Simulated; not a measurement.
# ZnSiP2: a jump of Bi, part 2 of 3

How high is the barrier in ZnSiP2 when Bi trades places with a neighbouring P vacancy? Supercell of 16 sites; relaxed ends, then a climbing-image band.

DFT PBE, scalar-relativistic, plane waves, PAW. The steps go on from the part before.

## (5) The output, continued: Bi after trading places with the vacancy, charge +0, atoms relaxed

The log, continued:

```text
SCF iter   6: F=—  HF=-32751.514699 eV  |F-HF|=—  |Δ(HF+E_count)|=   1.72e-6  Δρ=2.14e-5  dr2=1.88e-6  ethr=1.64e-8  ⟨swp⟩=2.0  Hψ=406  notcnv=0  defer=32
SCF iter   7: F=—  HF=-32751.514700 eV  |F-HF|=—  |Δ(HF+E_count)|=   1.10e-6  Δρ=1.55e-5  dr2=5.51e-7  ethr=1.73e-9  ⟨swp⟩=2.0  Hψ=424  notcnv=0  defer=32
SCF iter   8: F=—  HF=-32751.514700 eV  |F-HF|=—  |Δ(HF+E_count)|=   6.53e-8  Δρ=9.83e-6  dr2=2.06e-7  ethr=5.06e-10  ⟨swp⟩=2.0  Hψ=420  notcnv=0  defer=32
SCF iter   9: F=-32751.514700 eV  HF=-32751.514700 eV  |F-HF|=6.06e-9  |Δ(HF+E_count)|=   6.66e-8  Δρ=2.51e-6  dr2=2.07e-8  ethr=9.17e-11  ⟨swp⟩=19.0  Hψ=2395  notcnv=0
SCF 9 converged in 9 iterations: F = -32751.514700 eV  dr2 = 2.07e-8
relax step   9: F+E_penalty+E_count = -32751.51470008 eV  Δ(F+E_penalty+E_count) = -2.129e-2 eV  max|allowed force component| = 5.325e-2 eV/Å  Δτ_max = 0.0980 Å  (9 SCF iters, accepted)
SCF iter   1: F=—  HF=-32751.517524 eV  |F-HF|=—  |Δ(HF+E_count)|=         —  Δρ=1.65e-3  dr2=5.59e-3  ethr=4.59e-5  ⟨swp⟩=5.2  Hψ=751  notcnv=0  defer=28
preconditioner: auto → Resta (q_TF=auto, 2.293 Å⁻¹)  ε∞=6.5  [insulator: Δε(μ)=0.242 eV  Ē_g=8.989 eV  σ=0.020 eV  W_gap=1.00  n_scr=64 (ndim 8)  ℏωp=21.0 eV  f_vac=0.000  D(μ)=0.00/eV (n_scr^D=0)  ε∞_Penn≈6.5]
SCF iter   2: F=—  HF=-32751.516863 eV  |F-HF|=—  |Δ(HF+E_count)|=   6.62e-4  Δρ=9.15e-4  dr2=1.57e-3  ethr=5.13e-6  ⟨swp⟩=2.0  Hψ=391  notcnv=0  defer=28
SCF iter   3: F=—  HF=-32751.516814 eV  |F-HF|=—  |Δ(HF+E_count)|=   4.86e-5  Δρ=2.13e-4  dr2=1.01e-4  ethr=1.44e-6  ⟨swp⟩=2.5  Hψ=449  notcnv=0  defer=28
SCF iter   4: F=—  HF=-32751.516800 eV  |F-HF|=—  |Δ(HF+E_count)|=   1.43e-5  Δρ=1.35e-4  dr2=3.64e-5  ethr=9.26e-8  ⟨swp⟩=2.0  Hψ=424  notcnv=0  defer=28
SCF iter   5: F=—  HF=-32751.516827 eV  |F-HF|=—  |Δ(HF+E_count)|=   2.69e-5  Δρ=4.19e-5  dr2=4.59e-6  ethr=3.34e-8  ⟨swp⟩=2.0  Hψ=403  notcnv=0  defer=28
SCF iter   6: F=—  HF=-32751.516826 eV  |F-HF|=—  |Δ(HF+E_count)|=   1.78e-7  Δρ=1.13e-5  dr2=4.72e-7  ethr=4.21e-9  ⟨swp⟩=2.0  Hψ=416  notcnv=0  defer=28
SCF iter   7: F=—  HF=-32751.516827 eV  |F-HF|=—  |Δ(HF+E_count)|=   1.55e-7  Δρ=8.46e-6  dr2=1.49e-7  ethr=9.17e-11  ⟨swp⟩=20.5  Hψ=2526  notcnv=0
SCF iter   8: F=-32751.516827 eV  HF=-32751.516827 eV  |F-HF|=4.66e-10  |Δ(HF+E_count)|=   6.53e-8  Δρ=1.82e-6  dr2=1.15e-8  ethr=9.17e-11  ⟨swp⟩=10.0  Hψ=1997  notcnv=0
SCF 10 converged in 8 iterations: F = -32751.516827 eV  dr2 = 1.15e-8
relax step  10: F+E_penalty+E_count = -32751.51682656 eV  Δ(F+E_penalty+E_count) = -2.126e-3 eV  max|allowed force component| = 9.660e-2 eV/Å  Δτ_max = 0.0550 Å  (8 SCF iters, accepted)
SCF iter   1: F=—  HF=-32751.517889 eV  |F-HF|=—  |Δ(HF+E_count)|=         —  Δρ=6.66e-4  dr2=9.66e-4  ethr=7.70e-6  ⟨swp⟩=4.0  Hψ=737  notcnv=0  defer=28
preconditioner: auto → Resta (q_TF=auto, 2.293 Å⁻¹)  ε∞=6.5  [insulator: Δε(μ)=0.239 eV  Ē_g=8.988 eV  σ=0.020 eV  W_gap=1.00  n_scr=64 (ndim 8)  ℏωp=21.0 eV  f_vac=0.000  D(μ)=0.00/eV (n_scr^D=0)  ε∞_Penn≈6.5]
SCF iter   2: F=—  HF=-32751.517839 eV  |F-HF|=—  |Δ(HF+E_count)|=   4.99e-5  Δρ=3.78e-4  dr2=3.00e-4  ethr=8.86e-7  ⟨swp⟩=2.2  Hψ=428  notcnv=0  defer=28
SCF iter   3: F=—  HF=-32751.517850 eV  |F-HF|=—  |Δ(HF+E_count)|=   1.12e-5  Δρ=1.83e-4  dr2=6.66e-5  ethr=2.75e-7  ⟨swp⟩=2.5  Hψ=491  notcnv=0  defer=28
SCF iter   4: F=—  HF=-32751.517816 eV  |F-HF|=—  |Δ(HF+E_count)|=   3.37e-5  Δρ=3.43e-5  dr2=3.68e-6  ethr=6.11e-8  ⟨swp⟩=2.0  Hψ=421  notcnv=0  defer=28
SCF iter   5: F=-32751.517817 eV  HF=-32751.517817 eV  |F-HF|=1.44e-7  |Δ(HF+E_count)|=   4.03e-7  Δρ=1.12e-5  dr2=5.01e-7  ethr=1.18e-9  ⟨swp⟩=19.8  Hψ=2663  notcnv=0
SCF 11 converged in 5 iterations: F = -32751.517817 eV  dr2 = 5.01e-7
  Residual-converged pass: ⟨swp⟩=1.0  Hψ=296  notcnv=0  max |occ|·‖R‖ = 7.0e-9 eV (tolerance 1.0e-8 eV)  dr2=5.01e-7  dr2_onsite=1.33e-8  max |Δocc| = 6.3e-26
relax step  11: F+E_penalty+E_count = -32751.51781698 eV  Δ(F+E_penalty+E_count) = -9.904e-4 eV  max|allowed force component| = 2.335e-2 eV/Å  Δτ_max = 0.0179 Å  (5 SCF iters, dr2 threshold 1.29e-6 eV, accepted)
SCF iter   1: F=—  HF=-32751.518223 eV  |F-HF|=—  |Δ(HF+E_count)|=         —  Δρ=3.69e-4  dr2=2.86e-4  ethr=2.74e-6  ⟨swp⟩=3.0  Hψ=656  notcnv=0  defer=28
preconditioner: auto → Resta (q_TF=auto, 2.293 Å⁻¹)  ε∞=6.5  [insulator: Δε(μ)=0.238 eV  Ē_g=8.988 eV  σ=0.020 eV  W_gap=1.00  n_scr=64 (ndim 8)  ℏωp=21.0 eV  f_vac=0.000  D(μ)=0.00/eV (n_scr^D=0)  ε∞_Penn≈6.5]
SCF iter   2: F=—  HF=-32751.518189 eV  |F-HF|=—  |Δ(HF+E_count)|=   3.42e-5  Δρ=2.04e-4  dr2=7.78e-5  ethr=2.63e-7  ⟨swp⟩=2.0  Hψ=383  notcnv=0  defer=28
SCF iter   3: F=—  HF=-32751.518235 eV  |F-HF|=—  |Δ(HF+E_count)|=   4.66e-5  Δρ=7.05e-5  dr2=9.92e-6  ethr=7.14e-8  ⟨swp⟩=2.2  Hψ=446  notcnv=0  defer=28
SCF iter   4: F=—  HF=-32751.518231 eV  |F-HF|=—  |Δ(HF+E_count)|=   4.22e-6  Δρ=2.44e-5  dr2=1.42e-6  ethr=9.10e-9  ⟨swp⟩=2.0  Hψ=422  notcnv=0  defer=28
SCF iter   5: F=—  HF=-32751.518231 eV  |F-HF|=—  |Δ(HF+E_count)|=   2.88e-7  Δρ=6.28e-6  dr2=1.20e-7  ethr=1.30e-9  ⟨swp⟩=2.0  Hψ=419  notcnv=0  defer=28
SCF iter   6: F=-32751.518231 eV  HF=-32751.518231 eV  |F-HF|=8.08e-9  |Δ(HF+E_count)|=   3.46e-8  Δρ=2.15e-6  dr2=1.41e-8  ethr=9.17e-11  ⟨swp⟩=17.2  Hψ=2342  notcnv=0
SCF 12 converged in 6 iterations: F = -32751.518231 eV  dr2 = 1.41e-8
relax step  12: F+E_penalty+E_count = -32751.51823068 eV  Δ(F+E_penalty+E_count) = -4.137e-4 eV  max|allowed force component| = 1.076e-2 eV/Å  Δτ_max = 0.0113 Å  (6 SCF iters, accepted)
SCF converged after 6 iterations
Free energy (F): -32751.518231 eV
Harris-Foulkes:  -32751.518231 eV  (|F-HF|=8.08e-9)
Internal energy: -32751.518231 eV  (E = F + TS)
E sigma→0 (E₀):  -32751.518231 eV
Fermi energy:    7.366069 eV
--- Per-component energies (eV) ---
  E_band       = -42.407682
  E_kinetic    = 1407.474053
  E_local      = -10460.779158  (includes V_loc(G=0)·N_el)
  E_nonlocal   = 3309.572802
  E_hartree    = 4258.108992
  E_xc         = -1289.726662
  E_vxc        = -903.439499  (∫ρ·V_xc dr)
  E_paw        = -23431.407090  (= ΣΔE_a)
  E_vpaw       = -1911.445913  (= ΣTr[D̂ρ^β])
  E_aug_tail   = -0.001839  (compensation charges beyond the density's cutoff)
  E_ewald      = -6544.759328
  E_smearing   = -0.000000  (= −TS)
  E_closure    = -0.000000  (closes the sum)
  Σ components = -32751.518231   (vs F -32751.518231, Δ=0.00e0)
--- Forces (eV/Å), atoms counted from 1 ---
  atom   1  Zn    -0.00282854    -0.01075851     0.00854503
  atom   2  Zn    -0.00050379     0.00078957     0.00003976
  atom   3  Zn     0.00390581     0.00047608     0.00145276
  atom   4  Zn    -0.00140941    -0.00264502    -0.00076245
  atom   5  Si     0.00483918     0.00291178    -0.00321578
  atom   6  Si    -0.00139020     0.00118887     0.00021094
  atom   7  Si    -0.00118169     0.00397361    -0.00691314
  atom   8  Si     0.00168126     0.00085964    -0.00070577
  atom   9  Bi     0.00273849     0.00367229    -0.00478960
  atom  10  P     -0.00337320    -0.00004361     0.00112129
  atom  11  P     -0.00078966     0.00329712     0.00121121
  atom  12  P      0.00153850    -0.00097017     0.00177521
  atom  13  P     -0.00173516    -0.00167339    -0.00003475
  atom  14  P      0.00271322    -0.00151678     0.00113967
  atom  15  P     -0.00420538     0.00045472     0.00092622
  max |Σ_I F_I| component: 1.62e-5 eV/Å
--- Band table (eV) ---
  k-point 0: bands = ["-15.1497", "-15.1238", "-15.0801", "-15.0701", "-15.0546", "-5.4340", "-4.8875", "-4.2961", "-3.9223", "-3.8101", "-3.5112", "-3.1441", "-0.7591", "-0.6911", "-0.3116", "-0.2830", "-0.0605", "-0.0407", "-0.0029", "0.0272", "0.0443", "0.0601", "0.0998", "0.1174", "0.1444", "0.1639", "0.1721", "0.1936", "0.2296", "0.2524", "0.2942", "0.3227", "0.3858", "0.4770", "1.0206", "1.4939", "1.8058", "2.1840", "2.6827", "2.9976", "3.1139", "3.4927", "3.7018", "3.8053", "4.0282", "4.2551", "4.6118", "4.7238", "4.9388", "5.2826", "5.5478", "5.7656", "6.1175", "6.4547", "7.4857", "8.0914", "8.6052", "9.1676", "9.5692", "9.6068", "9.9147", "10.0599", "10.4617", "10.7603", "10.8864", "11.0843", "11.2369", "11.3658", "11.5232", "11.9400"]
  k-point 1: bands = ["-15.1497", "-15.1238", "-15.0801", "-15.0701", "-15.0546", "-5.4525", "-4.7182", "-4.5620", "-3.8961", "-3.6916", "-3.5267", "-3.1292", "-1.0057", "-0.4864", "-0.3862", "-0.2325", "-0.0582", "-0.0238", "0.0028", "0.0332", "0.0403", "0.0647", "0.0859", "0.1264", "0.1365", "0.1537", "0.1777", "0.1884", "0.2231", "0.2724", "0.2984", "0.3071", "0.3672", "0.5805", "0.9612", "1.3929", "2.0284", "2.2094", "2.6438", "2.9746", "3.0682", "3.4476", "3.6061", "3.8472", "4.0431", "4.3576", "4.4953", "4.7715", "4.9954", "5.0783", "5.6733", "5.7898", "6.0891", "6.6138", "6.9822", "8.3656", "9.0841", "9.2008", "9.4957", "9.7737", "9.9285", "10.1233", "10.1997", "10.5568", "10.8272", "11.0283", "11.2180", "11.4693", "11.5823", "11.7576"]
  k-point 2: bands = ["-15.1497", "-15.1238", "-15.0801", "-15.0701", "-15.0546", "-5.5790", "-4.8452", "-4.1995", "-3.8844", "-3.5693", "-3.4397", "-3.3112", "-0.8531", "-0.7561", "-0.3273", "-0.2561", "-0.0651", "-0.0381", "0.0035", "0.0276", "0.0438", "0.0887", "0.1106", "0.1370", "0.1459", "0.1819", "0.1963", "0.2073", "0.2352", "0.2481", "0.2875", "0.3202", "0.3529", "0.5078", "0.8587", "1.1396", "1.5269", "1.8810", "2.4316", "2.8215", "3.2105", "3.7157", "3.8706", "4.0171", "4.3400", "4.4852", "4.6971", "5.0154", "5.1420", "5.5127", "5.8493", "5.9659", "6.2415", "6.8561", "7.5592", "8.1212", "8.8135", "9.0200", "9.1785", "9.4491", "9.6102", "9.7277", "9.9183", "10.2863", "10.5207", "10.7232", "10.8155", "11.1740", "11.4768", "11.5600"]
  k-point 3: bands = ["-15.1497", "-15.1238", "-15.0801", "-15.0701", "-15.0546", "-5.5852", "-4.8083", "-4.2661", "-3.8280", "-3.6536", "-3.4081", "-3.2667", "-0.9950", "-0.5168", "-0.4100", "-0.2853", "-0.0561", "-0.0244", "0.0051", "0.0210", "0.0505", "0.0689", "0.1187", "0.1305", "0.1410", "0.1589", "0.1671", "0.2135", "0.2317", "0.2735", "0.2842", "0.3064", "0.3766", "0.4228", "0.8253", "1.1883", "1.6992", "1.9835", "2.3000", "3.0060", "3.2446", "3.4711", "3.7353", "3.9740", "4.3049", "4.6205", "4.7457", "4.9651", "5.1749", "5.4467", "5.7533", "5.8958", "6.5119", "6.7782", "7.2464", "8.6845", "8.9030", "9.0670", "9.3380", "9.4653", "9.5847", "9.7484", "9.8729", "10.1209", "10.4808", "10.7465", "10.9814", "11.0951", "11.2717", "11.5002"]
--- Relaxed structure (12 steps of the walk, 11 accepted, 0 SCFs on fresh bases) ---
  F+E_penalty+E_count = -32751.51823068 eV   max|allowed force component| = 1.076e-2 eV/Å
  atoms:
    - { symbol: Zn, position: [0.0649331865812034, 0.9950312309809272, 0.1354126326363976] }
    - { symbol: Zn, position: [0.4888256213700103, 0.4948119937286585, 0.4917929516618356] }
    - { symbol: Zn, position: [0.9824453367239698, 0.4731030959972713, 0.24125865988511702] }
    - { symbol: Zn, position: [0.5586187219610743, 1.0065162682525899, 0.7513457920846768] }
    - { symbol: Si, position: [-0.04904209553113717, 0.0067943053877345914, 0.44765000388930687] }
    - { symbol: Si, position: [0.5124884887628267, 0.5117614519918803, -0.005162200616658064] }
    - { symbol: Si, position: [0.4582444177513545, -0.009641653953577412, 0.2093084708528006] }
    - { symbol: Si, position: [-0.005480607978862351, 0.48486646639043346, 0.7555630456974733] }
    - { symbol: Bi, position: [0.11808608885422722, 0.906721673044268, 0.7491022114838181] }
    - { symbol: P, position: [0.6304510673175131, 0.38271893087755393, 0.753351329729538] }
    - { symbol: P, position: [0.605025431583345, 0.3605184862457709, 0.2329613905737833] }
    - { symbol: P, position: [0.5831353060542399, 0.8800861829641029, 0.46586350596350234] }
    - { symbol: P, position: [0.14455948591586612, 0.377829435330827, 0.9966025610508047] }
    - { symbol: P, position: [0.6728213699834027, 0.8760689381102511, 0.012057446794060622] }
    - { symbol: P, position: [0.1012639594509665, 0.3691889734513092, 0.5042679771135433] }
```

Wall time 39 s (4 threads of AMD EPYC 7R13 (Zen 3), shared host); peak memory 0.81 GiB.

Step by step:

```tsv
step	energy from step 1 (eV/cell)	largest force component (eV/Å)
1	0.0000	3.5937
2	-1.8498	1.6402
3	-2.5699	0.6492
4	-2.8695	0.5503
5	-3.0414	0.4259
6	-3.1896	0.2656
7	-3.2972	0.1433
8x	-3.2799	0.2024
9	-3.3184	0.0533
10	-3.3206	0.0966
11	-3.3216	0.0234
12	-3.3220	0.0108
```

Step 1 is the start. 1 step was tried and not accepted (marked x).

Largest move: Zn1, 1.12 Å.

For the maps the cell is shifted so that the defect's site lies at its middle.

Density in a lattice plane of the grid's cell (edges 6.51 and 6.51 Å, at 0.493 of the third edge), which holds Zn and Si and Bi and P.

Ten even steps from '0' (0.02 e/Å³) to '9' (33.29 e/Å³):
```
000000000000000000000000
000000000000000000000000
000000000000000000000000
000000000000000000000000
000000000000000000000000
000000000000000000000000
300000000000000000000036
300000000000111000000169
000000000001121000000022
000000000011221000000000
000000000011110000000000
000000000000000000000000
000000000000000000000000
000000000000000000000000
000000000000000000000000
000000000000000000000000
000000000000000000000000
000000000000000000000000
000000000000000000000000
000000000000000000000000
```
Columns run along the first of these edges and rows up along the second, over one cell in 24 and 20 even steps from the bottom left corner. Atoms in the plane (fractional): Zn at (0.95, 0.61), Si at (0.39, 0.09), Bi at (0.51, 0.51), P at (0.02, 0.99).

ELF in the same plane.

Values, 12 rows by 12 columns:
```
0.44 0.68 0.71 0.53 0.42 0.43 0.23 0.07 0.02 0.08 0.55 0.73
0.86 0.69 0.32 0.13 0.12 0.09 0.05 0.04 0.04 0.07 0.51 0.85
0.22 0.21 0.14 0.04 0.04 0.09 0.24 0.37 0.33 0.16 0.26 0.26
0.00 0.19 0.15 0.06 0.21 0.43 0.48 0.51 0.49 0.40 0.19 0.03
0.01 0.19 0.14 0.15 0.45 0.44 0.18 0.23 0.46 0.41 0.15 0.00
0.19 0.19 0.11 0.26 0.44 0.27 0.18 0.18 0.45 0.39 0.20 0.14
0.18 0.10 0.06 0.29 0.42 0.36 0.26 0.41 0.43 0.30 0.20 0.20
0.04 0.03 0.03 0.18 0.43 0.43 0.44 0.44 0.26 0.10 0.07 0.06
0.13 0.18 0.13 0.25 0.70 0.89 0.87 0.58 0.13 0.02 0.02 0.05
0.64 0.64 0.60 0.63 0.54 0.55 0.58 0.41 0.07 0.02 0.08 0.37
0.67 0.55 0.87 0.87 0.28 0.33 0.40 0.30 0.05 0.04 0.28 0.72
0.00 0.15 0.89 0.86 0.30 0.43 0.51 0.19 0.04 0.06 0.48 0.66
```
Columns run along the first of these edges and rows up along the second, over one cell in 12 and 12 even steps from the bottom left corner. Atoms in the plane (fractional): Zn at (0.95, 0.61), Si at (0.39, 0.09), Bi at (0.51, 0.51), P at (0.02, 0.99).

Both are smooth fields of the valence electrons: close to the nuclei they are not physical.

The highest ELF values outside the cores: 0.95 on the Si–Zn line, 1.0 Å from Si; 0.93 on the Si–P line, 1.1 Å from Si.

## (6) The band, a jump of 3.82 Å

The two ends are the relaxed cells above.

File input.yaml:

```yaml
crystal:
  lattice:
    - [2.7089149198, -2.7089149198, 5.2688227752]
    - [2.7089149198, -2.7089149198, -5.2688227752]
    - [5.4178298397, 5.4178298397, 0.0]
  atoms:
    - { symbol: Zn, position: [0.0051154715, 0.9337474539, -0.1355115048] }
    - { symbol: Zn, position: [0.5054340406, 0.5113409679, 0.5082516549] }
    - { symbol: Zn, position: [0.9935065919, 0.4413450525, 0.2488900857] }
    - { symbol: Zn, position: [0.5269879209, 1.0177874693, 0.7587944876] }
    - { symbol: Si, position: [-0.0067890381, 0.0489176009, 0.5524572295] }
    - { symbol: Si, position: [0.4881543152, 0.4875952249, 0.0051967814] }
    - { symbol: Si, position: [0.5149950894, 0.0056441629, 0.2445211017] }
    - { symbol: Si, position: [0.0098024051, 0.5420728991, 0.7905121474] }
    - { symbol: Bi, position: [0.0929176636, 0.8818425223, 0.2506632169] }
    - { symbol: P, position: [0.6396688019, 0.3953649117, 0.7670534459] }
    - { symbol: P, position: [0.6173297365, 0.3696503325, 0.2466842965] }
    - { symbol: P, position: [0.6309460944, 0.8989153241, 0.4957675358] }
    - { symbol: P, position: [0.1237447217, 0.3271031188, 0.9878181045] }
    - { symbol: P, position: [0.6218889444, 0.8555427529, 0.0033908708] }
    - { symbol: P, position: [0.1199214624, 0.4167544275, 0.5341347673] }
basis:
  ecutwfc: 420
  xc_grid: 2
kpoints:
  mp_grid: { grid: [2, 2, 2], shift: [0.5, 0.5, 0.5] }
hamiltonian:
  xc: pbe
scf:
  occupations: { method: gaussian, width: 0.02 }
output:
  forces: true
neb:
  images: 3
  f_tol: 0.05
  max_iterations: 70
  order_check: false
  final_atoms:
    - { symbol: Zn, position: [0.0649331866, 0.995031231, 0.1354126326] }
    - { symbol: Zn, position: [0.4888256214, 0.4948119937, 0.4917929517] }
    - { symbol: Zn, position: [0.9824453367, 0.473103096, 0.2412586599] }
    - { symbol: Zn, position: [0.558618722, 1.0065162683, 0.7513457921] }
    - { symbol: Si, position: [-0.0490420955, 0.0067943054, 0.4476500039] }
    - { symbol: Si, position: [0.5124884888, 0.511761452, -0.0051622006] }
    - { symbol: Si, position: [0.4582444178, -0.009641654, 0.2093084709] }
    - { symbol: Si, position: [-0.005480608, 0.4848664664, 0.7555630457] }
    - { symbol: Bi, position: [0.1180860889, 0.906721673, 0.7491022115] }
    - { symbol: P, position: [0.6304510673, 0.3827189309, 0.7533513297] }
    - { symbol: P, position: [0.6050254316, 0.3605184862, 0.2329613906] }
    - { symbol: P, position: [0.5831353061, 0.880086183, 0.465863506] }
    - { symbol: P, position: [0.1445594859, 0.3778294353, 0.9966025611] }
    - { symbol: P, position: [0.67282137, 0.8760689381, 0.0120574468] }
    - { symbol: P, position: [0.1012639595, 0.3691889735, 0.5042679771] }
```

The run is started by

```console
$ dft run input.yaml --threads 4 --pin off --max-ram 8192MiB --backend cpu --events-out ev --progress --plain --runs-dir out
```

Standard output, shortened:

```text
Warning: neb: disabling space-group detection — the band's intermediate images generally break the endpoint symmetry, so no spatial operation reduces the k-mesh or symmetrises the density, except that a semilocal band can use its path's symmetry ahead of convergence; time reversal is [...]
Warning: RAYON_NUM_THREADS=4 ignored (pool sized by the plan → 4); use --threads N
[...]
[... 3 set-up lines as earlier in the session ...]
[...]
k-points: 4 of 8 (time reversal used)
[...]
SCF iter   1: F=—  HF=-32751.532082 eV  |F-HF|=—  |Δ(HF+E_count)|=         —  Δρ=3.01e-3  dr2=5.26e-2  ethr=1.77e-3  ⟨swp⟩=9.0  Hψ=1465  notcnv=0  defer=6
[...]
NSCF: frozen V_eff on 4 k-points
NEB image 4
[...]
NSCF: frozen V_eff on 4 k-points
NEB end point (image 0): max|allowed force component| = 1.832e-2 eV/Å (the criterion of neb.relax_end_points is 1.000e-2)
NEB end point (image 4): max|allowed force component| = 1.076e-2 eV/Å (the criterion of neb.relax_end_points is 1.000e-2)
NEB image 1
[...]
NEB image 2
[...]
NEB image 3
SCF iter   1: F=—  HF=-32743.718599 eV  |F-HF|=—  |Δ(HF+E_count)|=         —  Δρ=3.51e-3  dr2=6.39e-2  ethr=1.77e-3  ⟨swp⟩=9.2  Hψ=1496  notcnv=0  defer=6
```

## (7) More of the same log: climbing-image band for the jump of Bi by 3.82 Å

Output, continued, shortened:

```text
[...]
SCF iter   2: F=—  HF=-32743.709707 eV  |F-HF|=—  |Δ(HF+E_count)|=   8.89e-3  Δρ=2.00e-3  dr2=1.72e-2  ethr=5.86e-5  ⟨swp⟩=3.0  Hψ=440  notcnv=0  defer=35
[...]
NEB iter   1: max|band force component| = 1.136e2 eV/Å  barrier→ = 34.1262 eV  barrier← = 34.1264 eV  Δτ_max = 0.1997 Å  (46 SCF iters)
[...]
NEB iter   3: max|band force component| = 2.678e1 eV/Å  barrier→ = 8.7229 eV  barrier← = 8.7231 eV  Δτ_max = 0.1540 Å  (26 SCF iters)
[...]
NEB iter   4: max|band force component| = 1.264e1 eV/Å  barrier→ = 5.0687 eV  barrier← = 5.0688 eV  Δτ_max = 0.1691 Å  (28 SCF iters)
```

## (8) The log goes on: climbing-image band for the jump of Bi by 3.82 Å

Output, continued, shortened:

```text
NEB iter   5: max|band force component| = 5.560e0 eV/Å  barrier→ = 3.4818 eV  barrier← = 3.4819 eV  Δτ_max = 0.2000 Å  (28 SCF iters)
[...]
NEB iter   8: max|band force component| = 1.012e0 eV/Å  barrier→ = 2.3403 eV  barrier← = 2.3404 eV  Δτ_max = 0.0994 Å  (26 SCF iters)
[...]
NEB iter  11: max|band force component| = 5.278e-1 eV/Å  barrier→ = 2.0288 eV  barrier← = 2.0290 eV  CI = image 2  Δτ_max = 0.0460 Å  (25 SCF iters)
[...]
    - { symbol: P, position: [0.5900634275617072, 0.36112327909792635, 0.24662389781192734] }
    - { symbol: P, position: [0.6190345229502949, 0.905507213391239, 0.4770335862592525] }
    - { symbol: P, position: [0.1382775315013491, 0.35070367692740856, 0.9822093259790983] }
    - { symbol: P, position: [0.6274674739132956, 0.871894755213848, 0.014273855963580773] }
    - { symbol: P, position: [0.13204259720315087, 0.33792271997567297, 0.5881680106777664] }
```

Wall time 2.6 min (4 threads of AMD EPYC 7R13 (Zen 3), shared host); peak memory 1.3 GiB.

(Continued in part 3 of 3.)
